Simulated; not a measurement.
**CH₄ClFGeS: a few steps of dynamics**

What does CH₄ClFGeS do in its first 15 fs with a Nosé-Hoover thermostat, with the temperature set to 1500 K?

Method: BLYP/6-31G* with D4 dispersion; program: unnamed code, Gaussian basis.

## 1. Structure used throughout

The structure was relaxed beforehand with PBE0-D4 in a triple-zeta def2 set.

9 atoms, charge 0, spin multiplicity 1.

Atoms are counted from 1 here; the program's logs count them from 0.

Bond lengths: C1–S2 1.818 Å, C1–H6 1.089 Å, C1–H7 1.090 Å, C1–H8 1.090 Å, S2–Ge3 2.184 Å, Ge3–F4 1.726 Å, Ge3–Cl5 2.143 Å, Ge3–H9 1.532 Å. Angles: S2–C1–H6 111.0°, S2–C1–H7 111.7°, S2–C1–H8 105.7°, H6–C1–H7 110.5°, H6–C1–H8 109.1°, H7–C1–H8 108.7°, C1–S2–Ge3 98.5°, S2–Ge3–F4 105.7°, S2–Ge3–Cl5 111.0°, S2–Ge3–H9 117.1°, F4–Ge3–Cl5 107.1°, F4–Ge3–H9 107.9°, Cl5–Ge3–H9 107.5°.

## 2. Dynamics

The input, in.yaml:

```yaml
crystal:
  periodic: [false, false, false]
  atoms:
    - {symbol: C, position_ang: [0.306079, 0.960691, 1.211038]}
    - {symbol: S, position_ang: [0.843793, -0.733997, 0.831750]}
    - {symbol: Ge, position_ang: [-0.088942, -0.935405, -1.133291]}
    - {symbol: F, position_ang: [0.118940, -2.588796, -1.582623]}
    - {symbol: Cl, position_ang: [-2.198047, -0.573852, -1.024302]}
    - {symbol: H, position_ang: [-0.780529, 1.028273, 1.238647]}
    - {symbol: H, position_ang: [0.714763, 1.681606, 0.503394]}
    - {symbol: H, position_ang: [0.701730, 1.181511, 2.201893]}
    - {symbol: H, position_ang: [0.470813, -0.066330, -2.263606]}
basis:
  gaussian: {orbitals: "6-31G*"}
hamiltonian: {xc: {name: BLYP}, dispersion: d4}
md: {timestep: 0.5 fs, n_steps: 30, ensemble: nvt_nose_hoover, temperature: 1500, initial_velocities: maxwell_boltzmann, seed: 201}
```

The run is started by

```bash
dft run in.yaml --threads 4 --pin off --events-out ev --progress --plain --max-ram 10444MiB
```

The program printed, cut to the lines that bear on the results:

```text
Functional definition: BLYP
  name "BLYP"
  cite "Becke, Phys. Rev. A 38, 3098 (1988) doi:10.1103/PhysRevA.38.3098"
  cite "Lee, Yang & Parr, Phys. Rev. B 37, 785 (1988) doi:10.1103/PhysRevB.37.785"
[...]
1271 factors; their error is unknown
[...]
mean field -83689.69736261 eV, -3075.5396511618 hartree, gradient 4.3e-5 eV, S^2 0.000000; 0 other end points of the search recorded, 0 dependent functions left out
[...]
reference -83689.69770613 eV, -3075.5396637858 hartree; 42, 42 occupied and 69, 69 virtual orbitals, 1271 factors
md step     0: t =     0.00 fs  T =  1500.0 K  F+E_penalty+E_count = -83690.23583449 eV  E_kin = 1.357230 eV  conserved = -83688.87860450 eV  (27 SCF iters)
[...]
md step     7: t =     3.50 fs  T =  1270.5 K  F+E_penalty+E_count = -83690.02561918 eV  E_kin = 1.149585 eV  conserved = -83688.87612720 eV  (31 SCF iters, 3 dispersion substeps)
[...]
md step    14: t =     7.00 fs  T =  1063.5 K  F+E_penalty+E_count = -83689.83589154 eV  E_kin = 0.962291 eV  conserved = -83688.87417944 eV  (31 SCF iters, 3 dispersion substeps)
[...]
md step    21: t =    10.50 fs  T =  1258.3 K  F+E_penalty+E_count = -83690.01422622 eV  E_kin = 1.138557 eV  conserved = -83688.87734693 eV  (32 SCF iters, 3 dispersion substeps)
[...]
md step    28: t =    14.00 fs  T =   754.9 K  F+E_penalty+E_count = -83689.55254113 eV  E_kin = 0.683072 eV  conserved = -83688.87265440 eV  (32 SCF iters, 3 dispersion substeps)
[...]
md step    29: t =    14.50 fs  T =   780.1 K  F+E_penalty+E_count = -83689.57672526 eV  E_kin = 0.705883 eV  conserved = -83688.87424536 eV  (31 SCF iters, 3 dispersion substeps)
[...]
md step    30: t =    15.00 fs  T =   836.2 K  F+E_penalty+E_count = -83689.62902471 eV  E_kin = 0.756596 eV  conserved = -83688.87607916 eV  (29 SCF iters, 3 dispersion substeps)
Total energy: -83689.62936847 eV, -3075.5371524230 hartree
Atom 0 at     0.274368     1.018070     1.007033 Å, force    -0.731646    -1.903973     2.388975 eV/Å
Atom 1 at     0.960659    -0.843047     0.917075 Å, force    -1.335689     1.339310    -0.514147 eV/Å
Atom 2 at    -0.138101    -0.919655    -1.107196 Å, force     0.525525    -3.616769     1.964446 eV/Å
Atom 3 at     0.309853    -2.628369    -1.629051 Å, force    -0.805413     1.626228     0.140722 eV/Å
Atom 4 at    -2.290377    -0.511115    -1.050762 Å, force     0.045390    -0.165001    -0.096693 eV/Å
Atom 5 at    -0.825216     1.009591     0.963180 Å, force     0.064228    -0.144507    -0.257843 eV/Å
Atom 6 at     0.701765     1.550675     0.217709 Å, force     0.901234     1.269480    -1.291174 eV/Å
Atom 7 at     0.496153     1.413510     2.022082 Å, force     0.429387    -0.082442    -0.528622 eV/Å
Atom 8 at     0.585894     0.040538    -1.880219 Å, force     0.906984     1.677674    -1.805663 eV/Å
Dipole moment:     0.032761     0.664956     0.009774 e Å
```

Wall time 34 s (4 threads of Arm Neoverse V2, shared host); peak memory 0.46 GiB.

## 3. Frames and traces

Every 2 steps, with energies from the start:

| time (fs) | T (K) | potential (meV) | conserved (meV) | Ge3–H9 (Å) |
| --- | --- | --- | --- | --- |
| 0.0 | 1500 | 0.0 | 0.00 | 1.532 |
| 1.0 | 1432 | 63.0 | 1.39 | 1.587 |
| 2.0 | 1284 | 200.5 | 4.81 | 1.640 |
| 3.0 | 1249 | 230.9 | 3.94 | 1.685 |
| 4.0 | 1287 | 194.4 | 1.59 | 1.717 |
| 5.0 | 1252 | 226.7 | 2.09 | 1.735 |
| 6.0 | 1149 | 321.3 | 3.57 | 1.736 |
| 7.0 | 1064 | 399.9 | 4.42 | 1.722 |
| 8.0 | 1053 | 410.2 | 4.49 | 1.692 |
| 9.0 | 1122 | 346.7 | 3.80 | 1.649 |
| 10.0 | 1225 | 252.7 | 2.25 | 1.596 |
| 11.0 | 1260 | 219.8 | 0.39 | 1.538 |
| 12.0 | 1126 | 341.5 | 0.68 | 1.484 |
| 13.0 | 877 | 571.5 | 4.68 | 1.443 |
| 14.0 | 755 | 683.3 | 5.95 | 1.423 |
| 15.0 | 836 | 606.8 | 2.53 | 1.430 |

Positions (Å) and forces (eV/Å) at 15.0 fs:

```xyz
9

C     0.274    1.018    1.007   -0.732   -1.904    2.389
S     0.961   -0.843    0.917   -1.336    1.339   -0.514
Ge   -0.138   -0.920   -1.107    0.526   -3.617    1.964
F     0.310   -2.628   -1.629   -0.805    1.626    0.141
Cl   -2.290   -0.511   -1.051    0.045   -0.165   -0.097
H    -0.825    1.010    0.963    0.064   -0.145   -0.258
H     0.702    1.551    0.218    0.901    1.269   -1.291
H     0.496    1.414    2.022    0.429   -0.082   -0.529
H     0.586    0.041   -1.880    0.907    1.678   -1.806
```

## 4. Results

```
                              quantity                            value
                                length               30 steps of 0.5 fs
     temperature, first and last frame                      1500, 836 K
              temperature, second half  mean 1037 K, from 755 to 1260 K
                swing of the potential                          683 meV
largest change of the conserved energy                         6.16 meV
                       range of Ge3–H9                 1.423 to 1.737 Å
```

The temperature starts at 1500 K and ranges from 755 to 1500 K; in so small a system it swings widely. The conserved energy moves by 6.16 meV, 0.9 % of the potential's swing, so the step is short enough for this stretch. Ge3–H9 swings most, by 0.31 Å; no bond breaks. A run of 15 fs gives no averages.
